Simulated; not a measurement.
# CoO: under pressure, part 2 of 3

Aim: for CoO, follow cell and modes under pressure.

DFT PBE+U, scalar-relativistic, plane waves, PAW. Earlier steps stand in the parts before.

## Step 3: Relaxing again at 5 GPa, on a finer mesh

At a set pressure the run lowers the enthalpy E + PV, so the energy alone may rise along the way.

Contents of input.yaml:

```yaml
crystal:
  lattice:
    - [-1.4882776367, 1.4882776367, 2.2325773517]
    - [1.4882776367, -1.4882776367, 2.2325773517]
    - [1.4882776367, 1.4882776367, -2.2325773517]
  atoms:
    - { symbol: Co, position: [0.0, 0.0, 0.0], spin: 2.83 }
    - { symbol: O, position: [0.5, 0.5, 0.0], spin: 0.27 }
basis:
  ecutwfc: 420
kpoints:
  mp_grid: { grid: [20, 20, 20] }
hamiltonian:
  xc: pbe
  hubbard: { sites: [{ species: Co, l: d, u_eff: 3.32 }] }
scf:
  occupations: { method: gaussian, width: 0.01 }
output:
  forces: true
  stress: true
  eigenvalues: true
  populations: true
magnetization:
  spin_polarized: true
relax:
  adjacent_minimum: "off"
  f_tol: 0.001
  max_steps: 60
  cell: { stress_tol: 0.02, p_target: 5.0 }
```

Command:

```bash
dft run input.yaml --threads 1 --pin off --max-ram 3072MiB --backend cpu --events-out ev --progress --plain --runs-dir out
```

Output:

```text
Warning: RAYON_NUM_THREADS=1 ignored (pool sized by the plan → 1); use --threads N
Co: projections on atomic orbitals take those of the free atom [Ne] 3s2 3p6 3d7 4s2, of charge +0.00 (hamiltonian.pseudopotentials.projection_atoms); the dataset's partial waves leave at most 1.4e-6 of an orbital's norm unspanned inside its sphere
O: projections on atomic orbitals take those of the free atom [He] 2s2 2p4, of charge +0.00 (hamiltonian.pseudopotentials.projection_atoms); the dataset's partial waves leave at most 1.9e-8 of an orbital's norm unspanned inside its sphere
Engine: dft, aarch64-unknown-linux-gnu
Pseudopotentials: kind: paw
Pseudopotential: Co, paw, valence charge 17, recommended cutoff 420 eV (normal), Co.paw
Pseudopotential: O, paw, valence charge 6, recommended cutoff 420 eV (normal), O.paw
Functional definition: PBE
  parameter kappa = 0.804
  parameter beta = 0.06672455060314922
  exchange = pbe_x(kappa = kappa, mu = beta*pi^2/3)
  correlation = pbe_c(beta = beta)
Crystal: 2 atoms, lattice volume = 19.780 Å³
Basis set: ecut = 420 eV, 371 PW (Γ), exchange–correlation on 48×48×48 points (8 copies of the dense FFT grid, shifted against one another)
Bands: 18, of which v1, the nominal top of the filled ones, is band 12 counted from 1 (11 counted from 0)
Symmetry: 16 space group operations
Space group: I4/mmm (ITA 139), of the structure as read, at distance tolerance 2.7e-5 Å
Magnetic group: BNS 139.531 (UNI 1191), of the structure as read, at distance tolerance 2.7e-5 Å
k-points: 641 of 8000
Non-local potential: Co, projectors of the file, l = 0: 3, l = 1: 2, l = 2: 3, l = 3: 1
Non-local potential: O, projectors of the file, l = 0: 2, l = 1: 2, l = 2: 1
PAW form: soft (Blöchl's): semilocal exchange-correlation on the pseudo side does not see the compensation charge
PAW one-centre angular grid: Co, 590 points (default); XC on 64 Gauss nodes
PAW one-centre angular grid: O, 110 points (default); XC on 64 Gauss nodes
Initial density: superposition of atomic densities (chi_scale 0.1, normalization cell, long waves kept (reshape's long-wave potential 0.00 eV rms))
Starting moments: Σ|m| = 3.1 μB on 2 of 2 sites
Initial wavefunctions: pseudopotential atomic-orbital guess
Functional: x = pbe(κ = 0.804, μ = 0.2195149727645171), c = pbe(β = 0.06672455060314922)
SCF iter   1: F=—  HF=-5692.185317 eV  |F-HF|=—  |Δ(HF+E_count)|=         —  Δρ=3.47e-1 (↑1.16e-1 ↓3.47e-1)  dr2=3.08e1  dr2_m=3.45e0  M=1.628 μB ∫|m|=1.628 μB  β_m=0.30  ethr=3.10e-3  ⟨swp⟩=5.0  Hψ=101048  notcnv=0
preconditioner: auto → none  [metal: Δε(μ)=0.000 eV  Ē_g=16.169 eV  σ=0.010 eV  W_gap=0.02  n_scr=8 (ndim 8)  ℏωp=32.3 eV  f_vac=0.000  D(μ)=5.52/eV (n_scr^D=120)  sad-step TF]
SCF iter   2: F=—  HF=-5690.271253 eV  |F-HF|=—  |Δ(HF+E_count)|=    1.91e0  Δρ=1.24e-1 (↑5.56e-2 ↓1.24e-1)  dr2=1.92e0  dr2_m=7.63e-1  M=3.000 μB ∫|m|=3.007 μB  β_m=0.30  ethr=3.10e-3  ⟨swp⟩=3.0  Hψ=60911  notcnv=0  defer=1802
SCF iter   3: F=—  HF=-5690.184428 eV  |F-HF|=—  |Δ(HF+E_count)|=   8.68e-2  Δρ=7.55e-2 (↑3.41e-2 ↓7.55e-2)  dr2=4.00e-1  dr2_m=3.81e-1  M=3.000 μB ∫|m|=3.006 μB  β_m=1.00  ethr=3.10e-3  ⟨swp⟩=2.1  Hψ=44761  notcnv=0  defer=1691
SCF iter   4: F=—  HF=-5690.365005 eV  |F-HF|=—  |Δ(HF+E_count)|=   1.81e-1  Δρ=2.88e-2 (↑1.16e-2 ↓2.88e-2)  dr2=7.46e-2  dr2_m=2.75e-2  M=2.922 μB ∫|m|=2.932 μB  β_m=0.30  ethr=1.74e-3  ⟨swp⟩=2.4  Hψ=51419  notcnv=0  defer=1726
SCF iter   5: F=—  HF=-5690.599590 eV  |F-HF|=—  |Δ(HF+E_count)|=   2.35e-1  Δρ=2.77e-2 (↑1.56e-2 ↓2.77e-2)  dr2=1.76e-1  dr2_m=3.72e-2  M=3.000 μB ∫|m|=3.013 μB  β_m=0.30  ethr=3.24e-4  ⟨swp⟩=3.0  Hψ=45997  notcnv=0  defer=1753
SCF iter   6: F=—  HF=-5690.736624 eV  |F-HF|=—  |Δ(HF+E_count)|=   1.37e-1  Δρ=2.66e-2 (↑8.02e-3 ↓2.66e-2)  dr2=2.95e-2  dr2_m=5.05e-2  M=2.974 μB ∫|m|=2.984 μB  β_m=0.30  ethr=3.24e-4  ⟨swp⟩=2.5  Hψ=42856  notcnv=0  defer=1835
SCF iter   7: F=—  HF=-5690.933912 eV  |F-HF|=—  |Δ(HF+E_count)|=   1.97e-1  Δρ=4.19e-2 (↑7.98e-3 ↓4.19e-2)  dr2=1.19e-1  dr2_m=6.50e-2  M=2.918 μB ∫|m|=2.926 μB  β_m=0.30  ethr=1.28e-4  ⟨swp⟩=2.0  Hψ=30791  notcnv=0  defer=1867
Mixer restart at iter 7: flushing history
spin-set hold released at iteration 7 (site moments contracting): the magnetisation degrees of freedom join the quasi-Newton model from the next iteration; the mixer history was flushed
SCF iter   8: F=—  HF=-5691.529128 eV  |F-HF|=—  |Δ(HF+E_count)|=         —  Δρ=3.65e-2 (↑4.93e-3 ↓3.65e-2)  dr2=5.91e-2  dr2_m=5.82e-2  M=2.998 μB ∫|m|=2.999 μB  β_m=1.00  ethr=1.28e-4  ⟨swp⟩=2.6  Hψ=38301  notcnv=0  defer=1907
Mixer restart at iter 8: flushing history
SCF iter   9: F=—  HF=-5691.277792 eV  |F-HF|=—  |Δ(HF+E_count)|=   2.51e-1  Δρ=1.39e-2 (↑7.32e-3 ↓1.39e-2)  dr2=5.38e-2  dr2_m=3.18e-3  M=3.000 μB ∫|m|=3.001 μB  β_m=0.30  ethr=2.17e-4  ⟨swp⟩=2.3  Hψ=52539  notcnv=0  defer=2014
SCF iter  10: F=—  HF=-5691.265048 eV  |F-HF|=—  |Δ(HF+E_count)|=   1.27e-2  Δρ=4.23e-3 (↑4.23e-3 ↓1.55e-3)  dr2=3.72e-3  dr2_m=5.26e-4  M=2.999 μB ∫|m|=3.000 μB  β_m=0.28  ethr=2.17e-4  ⟨swp⟩=2.7  Hψ=39767  notcnv=0  defer=2067
SCF iter  11: F=—  HF=-5691.264309 eV  |F-HF|=—  |Δ(HF+E_count)|=   7.39e-4  Δρ=2.08e-3 (↑1.85e-3 ↓2.08e-3)  dr2=2.70e-4  dr2_m=6.08e-4  M=3.000 μB ∫|m|=3.000 μB  β_m=0.43  ethr=1.62e-5  ⟨swp⟩=2.1  Hψ=38222  notcnv=0  defer=2069
Mixer restart at iter 11: flushing history
SCF iter  12: F=—  HF=-5689.689332 eV  |F-HF|=—  |Δ(HF+E_count)|=         —  Δρ=1.55e-3 (↑9.88e-4 ↓1.55e-3)  dr2=4.60e-4  dr2_m=1.14e-4  M=3.000 μB ∫|m|=3.000 μB  β_m=1.00  ethr=1.17e-6  ⟨swp⟩=2.9  Hψ=36630  notcnv=0  defer=2069
Mixer restart at iter 12: flushing history
SCF iter  13: F=—  HF=-5691.266282 eV  |F-HF|=—  |Δ(HF+E_count)|=    1.58e0  Δρ=5.41e-3 (↑2.25e-3 ↓5.41e-3)  dr2=8.00e-3  dr2_m=4.73e-4  M=3.000 μB ∫|m|=3.000 μB  β_m=0.43  ethr=2.17e-4  ⟨swp⟩=2.0  Hψ=34208  notcnv=0  defer=2068
SCF iter  14: F=—  HF=-5691.265540 eV  |F-HF|=—  |Δ(HF+E_count)|=   7.42e-4  Δρ=2.99e-3 (↑2.99e-3 ↓2.85e-3)  dr2=4.67e-3  dr2_m=4.97e-5  M=2.999 μB ∫|m|=3.000 μB  β_m=0.34  ethr=3.48e-5  ⟨swp⟩=3.0  Hψ=44646  notcnv=0  defer=2069
SCF iter  15: F=—  HF=-5691.264487 eV  |F-HF|=—  |Δ(HF+E_count)|=   1.05e-3  Δρ=8.73e-4 (↑8.73e-4 ↓4.50e-4)  dr2=7.66e-5  dr2_m=5.52e-5  M=3.000 μB ∫|m|=3.000 μB  β_m=0.59  ethr=2.03e-5  ⟨swp⟩=2.4  Hψ=33901  notcnv=0  defer=2069
SCF iter  16: F=—  HF=-5691.264502 eV  |F-HF|=—  |Δ(HF+E_count)|=   1.45e-5  Δρ=2.87e-4 (↑2.48e-4 ↓2.87e-4)  dr2=3.01e-5  dr2_m=2.03e-6  M=3.000 μB ∫|m|=3.000 μB  β_m=0.51  ethr=3.33e-7  ⟨swp⟩=2.1  Hψ=40369  notcnv=0  defer=2069
SCF iter  17: F=—  HF=-5691.264494 eV  |F-HF|=—  |Δ(HF+E_count)|=   8.19e-6  Δρ=2.57e-5 (↑2.21e-5 ↓2.57e-5)  dr2=2.72e-7  dr2_m=1.92e-8  M=3.000 μB ∫|m|=3.000 μB  β_m=0.62  ethr=1.31e-7  ⟨swp⟩=2.0  Hψ=29949  notcnv=0  defer=2069
SCF iter  18: F=—  HF=-5691.264494 eV  |F-HF|=—  |Δ(HF+E_count)|=         —  Δρ=8.58e-6 (↑8.31e-6 ↓8.58e-6)  dr2=3.46e-9  dr2_m=1.15e-8  M=3.000 μB ∫|m|=3.000 μB  β_m=1.00  ethr=1.18e-9  ⟨swp⟩=2.3  Hψ=34562  notcnv=0  defer=2069
Mixer restart at iter 18: flushing history
SCF iter  19: F=—  HF=-5689.941149 eV  |F-HF|=—  |Δ(HF+E_count)|=         —  Δρ=5.08e-2 (↑9.24e-6 ↓5.08e-2)  dr2=1.58e-1  dr2_m=1.17e-1  M=3.000 μB ∫|m|=3.007 μB  ethr=2.17e-4  ⟨swp⟩=1.5  Hψ=24831  notcnv=0  defer=2067
Mixer restart at iter 19: flushing history
SCF iter  20: F=—  HF=-5691.264493 eV  |F-HF|=—  |Δ(HF+E_count)|=         —  Δρ=8.46e-6 (↑8.46e-6 ↓6.84e-6)  dr2=7.56e-9  dr2_m=8.74e-9  M=3.000 μB ∫|m|=3.000 μB  β_m=0.62  ethr=1.51e-11  ⟨swp⟩=5.5  Hψ=98339  notcnv=0  defer=1758
SCF iter  21: F=—  HF=-5691.264494 eV  |F-HF|=—  |Δ(HF+E_count)|=   1.12e-8  Δρ=7.57e-6 (↑2.08e-6 ↓7.57e-6)  dr2=5.96e-9  dr2_m=2.85e-9  M=3.000 μB ∫|m|=3.000 μB  β_m=0.68  ethr=1.51e-11  ⟨swp⟩=2.0  Hψ=44939  notcnv=0  defer=1757
SCF iter  22: F=-5691.264493 eV  HF=-5691.264494 eV  |F-HF|=1.82e-8  |Δ(HF+E_count)|=   5.77e-9  Δρ=6.29e-6 (↑6.29e-6 ↓5.73e-6)  dr2=1.97e-8  dr2_m=5.05e-10  M=3.000 μB ∫|m|=3.000 μB  ethr=1.51e-11  ⟨swp⟩=4.2  Hψ=83465  notcnv=0
SCF 1 converged in 22 iterations: F = -5691.264493 eV  dr2 = 1.97e-8
relax step   1: F+E_penalty+E_count = -5691.26449350 eV  Δ(F+E_penalty+E_count) = +0.000e0 eV  max|allowed force component| = 9.959e-29 eV/Å  Δτ_max = 0.0000 Å  P = +4.995 GPa  Ω = 19.780 Å³  (22 SCF iters, dr2 threshold 1.00e-7 eV, accepted)
Initial density: handed on by an earlier stage of this run
Starting moments: Σ|m| = 3.1 μB on 2 of 2 sites; this step starts from the density that it was given
Initial wavefunctions: pseudopotential atomic-orbital guess (no wavefunctions were taken with the density)
iter 1 solved again at ethr=1.03e-8 eV; its pass at ethr=3.10e-3 eV (dr2=2.37e-6 eV) is discarded
SCF iter   1: F=—  HF=-5691.264494 eV  |F-HF|=—  |Δ(HF+E_count)|=         —  Δρ=6.26e-6 (↑6.26e-6 ↓6.01e-6)  dr2=2.06e-8  dr2_m=5.04e-10  M=3.000 μB ∫|m|=3.000 μB  β_m=0.30  ethr=1.03e-8  ⟨swp⟩=3.8  Hψ=174367  notcnv=0
preconditioner: auto → none  [insulator: Δε(μ)=0.022 eV  Ē_g=16.192 eV  σ=0.010 eV  W_gap=0.50  n_scr=8 (ndim 8)  ℏωp=32.3 eV  f_vac=0.000  D(μ)=0.02/eV (n_scr^D=0)  ε∞_Penn≈5.0]
SCF iter   2: F=—  HF=-5691.264494 eV  |F-HF|=—  |Δ(HF+E_count)|=  8.23e-10  Δρ=3.17e-6 (↑1.16e-6 ↓3.17e-6)  dr2=1.72e-9  dr2_m=4.58e-10  M=3.000 μB ∫|m|=3.000 μB  β_m=0.27  ethr=8.96e-11  ⟨swp⟩=2.2  Hψ=31503  notcnv=0
SCF iter   3: F=—  HF=-5691.264494 eV  |F-HF|=—  |Δ(HF+E_count)|=  2.32e-10  Δρ=1.22e-6 (↑1.16e-6 ↓1.22e-6)  dr2=1.22e-11  dr2_m=2.51e-10  M=3.000 μB ∫|m|=3.000 μB  β_m=0.64  ethr=7.46e-12  ⟨swp⟩=1.9  Hψ=28190  notcnv=0
SCF iter   4: F=—  HF=-5691.264494 eV  |F-HF|=—  |Δ(HF+E_count)|=  3.47e-10  Δρ=3.66e-7 (↑3.66e-7 ↓1.99e-7)  dr2=2.75e-11  dr2_m=1.76e-12  M=3.000 μB ∫|m|=3.000 μB  β_m=0.53  ethr=1.00e-12  ⟨swp⟩=5.2  Hψ=84443  notcnv=0
SCF iter   5: F=-5691.264494 eV  HF=-5691.264494 eV  |F-HF|=0.00e0  |Δ(HF+E_count)|=  1.00e-11  Δρ=1.16e-7 (↑5.97e-8 ↓1.16e-7)  dr2=9.68e-13  dr2_m=9.45e-13  M=3.000 μB ∫|m|=3.000 μB  ethr=1.00e-12  ⟨swp⟩=4.0  Hψ=89351  notcnv=0
SCF 2 converged in 5 iterations: F = -5691.264494 eV  dr2 = 9.68e-13
relax step   2: F+E_penalty+E_count = -5691.26449351 eV  Δ(F+E_penalty+E_count) = -1.456e-8 eV  max|allowed force component| = 1.049e-28 eV/Å  Δτ_max = 0.0000 Å  P = +4.995 GPa  Ω = 19.780 Å³  stress off target by 1.29e-2 GPa  SCF on the basis re-selected at this cell (its energy is not comparable with the rows above)  (5 SCF iters)
basis re-selected at this cell: Δ(F+E_penalty+E_count) = -1.456e-8 eV, ΔP = -0.001 GPa vs the last step (what re-selecting the basis moved, of the pressure what is left beyond the Pulay correction that the steps carried, after the strain that the cell walked since its last selection, with what the two solves' SCF thresholds leave and, on support functions, any second-order correction that the steps lacked; it is no measure of the basis error at this ecutwfc). This SCF's stress stands 1.29e-2 GPa from its target on what of the cell is left free (relax.cell.stress_tol is 2.00e-2 GPa) and its largest allowed force component is 1.05e-28 eV/Å (relax.f_tol is 1.00e-3 eV/Å): within both
SCF converged after 5 iterations
Magnetization: 2.9999 μB (12.9999 up, 10.0001 down)
Absolute magnetization: 3.0003 μB (∫|ρ↑−ρ↓|, with the PAW one-centre terms)
Spin contamination: 0.0030 ħ² per cell (⟨S²⟩ above its minimum at these occupations)
Per-site moments (μB) at R_I (Å): [(2.5748891849735878, 0.8682062475890586), (0.24100301630756507, 0.8682062475890586)]
Free energy (F): -5691.264494 eV
Harris-Foulkes:  -5691.264494 eV  (|F-HF|=0.00e0)
Internal energy: -5691.264492 eV  (E = F + TS)
E sigma→0 (E₀):  -5691.264493 eV
Entropy (-TS):   -0.000001 eV (-0.001 meV/atom)
Fermi energy:    12.978924 eV
--- Per-component energies (eV) ---
  E_band       = -325.776326
  E_kinetic    = 616.783306
  E_local      = -3472.574748  (includes V_loc(G=0)·N_el)
  E_nonlocal   = 514.959257
  E_hartree    = 1424.423758
  E_xc         = -228.557427
  E_vxc        = -293.669820  (∫ρ·V_xc dr)
  E_hubbard    = 0.496488  (on-site DFT+U / exact-exchange correction)
  E_vhub       = -11.113910  (the Hubbard potential's part of the band-sum identity)
  E_paw        = -1677.333519  (= ΣΔE_a)
  E_vpaw       = -529.010352  (= ΣTr[D̂ρ^β])
  E_aug_tail   = 0.002429  (compensation charges beyond the density's cutoff)
  E_ewald      = -2869.464037
  E_smearing   = -0.000001  (= −TS)
  E_closure    = -0.000000  (closes the sum)
  Σ components = -5691.264494   (vs F -5691.264494, Δ=0.00e0)
--- Forces (eV/Å), atoms counted from 1 ---
  atom   1  Co     0.00000000     0.00000000     0.00000000
  atom   2  O     -0.00000000    -0.00000000     0.00000000
  max |Σ_I F_I| component: 1.55e-28 eV/Å
--- Stress (GPa, compression-positive) ---
        4.998180       0.000000       0.000000
        0.000000       4.998180      -0.000000
        0.000000      -0.000000       4.987144
  P = ⅓ Tr σ = 4.9945 GPa (49.945 kbar)
--- Band table (eV; the first three rows and the last of 1282) ---
  k-point 0 ↑: bands = ["-83.6591", "-47.4770", "-47.4770", "-45.7682", "-6.3798", "7.3257", "7.9705", "8.6114", "9.2048", "9.2048", "10.5184", "10.5184", "10.9125", "14.3201", "30.0720", "30.6670", "31.5433", "31.5433"]
  k-point 1 ↑: bands = ["-83.6590", "-47.4778", "-47.4775", "-45.7685", "-6.3424", "7.3205", "7.8134", "8.5819", "9.1635", "9.1817", "10.5159", "10.5251", "10.9609", "14.6142", "29.3465", "30.4089", "30.9023", "32.4576"]
  k-point 2 ↑: bands = ["-83.6585", "-47.4802", "-47.4788", "-45.7693", "-6.2355", "7.3110", "7.3815", "8.5620", "9.0661", "9.1149", "10.5193", "10.5351", "11.0753", "15.3676", "28.3409", "29.8686", "29.9881", "31.7137"]
  k-point 640 ↓: bands = ["-80.3888", "-43.9330", "-43.9330", "-43.3525", "-4.6970", "7.3024", "9.9257", "9.9257", "11.7279", "11.7279", "12.9789", "14.5010", "16.2868", "20.0478", "23.2027", "26.2437", "29.9664", "29.9664"]
Occupation matrices written to <dir>
--- Relaxed structure (1 steps of the walk, 1 accepted, 1 SCFs on fresh bases) ---
  F+E_penalty+E_count = -5691.26449351 eV   max|allowed force component| = 1.049e-28 eV/Å   (the final SCF, on the basis selected at the relaxed cell)
  cell:  # Å, volume = 19.7804 Å³
    - [-1.4882776367, 1.4882776367, 2.2325773517]
    - [1.4882776367, -1.4882776367, 2.2325773517]
    - [1.4882776367, 1.4882776367, -2.2325773517]
  atoms:
    - { symbol: Co, position: [0.0, 0.0, 0.0] }
    - { symbol: O, position: [0.5000000000000001, 0.5000000000000001, 0.0] }
--- Löwdin populations: 2 sites ---
  site symbol       q [e]    m [muB]
     0     Co     15.8130     2.6866
     1      O      7.0613     0.3077
  spilling = 0.005465 (of n_electrons = 23.000000)
```

Wall time 2 min (1 thread of Arm Neoverse V2, shared host); peak memory 0.84 GiB.

Relaxation path:

```
step  energy from step 1 (eV/cell)  largest force component (eV/Å)  pressure (GPa)  volume (Å³)
   1                        0.0000                          0.0000            5.00        19.78
   2                        0.0000                          0.0000            4.99        19.78
```

Step 1 is the start. Step 2 repeats the geometry before it on a plane-wave basis chosen anew for that cell, so its energy need not be comparable with the rows above.

Lengths and angles in the start's conventional setting:

«Before» is this run's own start.

|  | before | after | change |
| --- | --- | --- | --- |
| a (Å) | 2.977 | 2.977 | 0.0 % |
| b (Å) | 2.977 | 2.977 | 0.0 % |
| c (Å) | 4.465 | 4.465 | 0.0 % |
| volume (Å³/atom) | 9.89 | 9.89 | 0.0 % |
| shortest distance (Å) | 2.105 | 2.105 | 0.0 % |
| space group (0.01 Å) | I4/mmm | I4/mmm | same |

The run keeps the 16 symmetry operations of the start, so it could not have lowered the symmetry.

Per atom:

| atom | moment in the atom's sphere (μB) | Löwdin electrons |
| --- | --- | --- |
| Co1 | 2.57 | 15.81 |
| O2 | 0.24 | 7.06 |

[end of part 2 of 3]
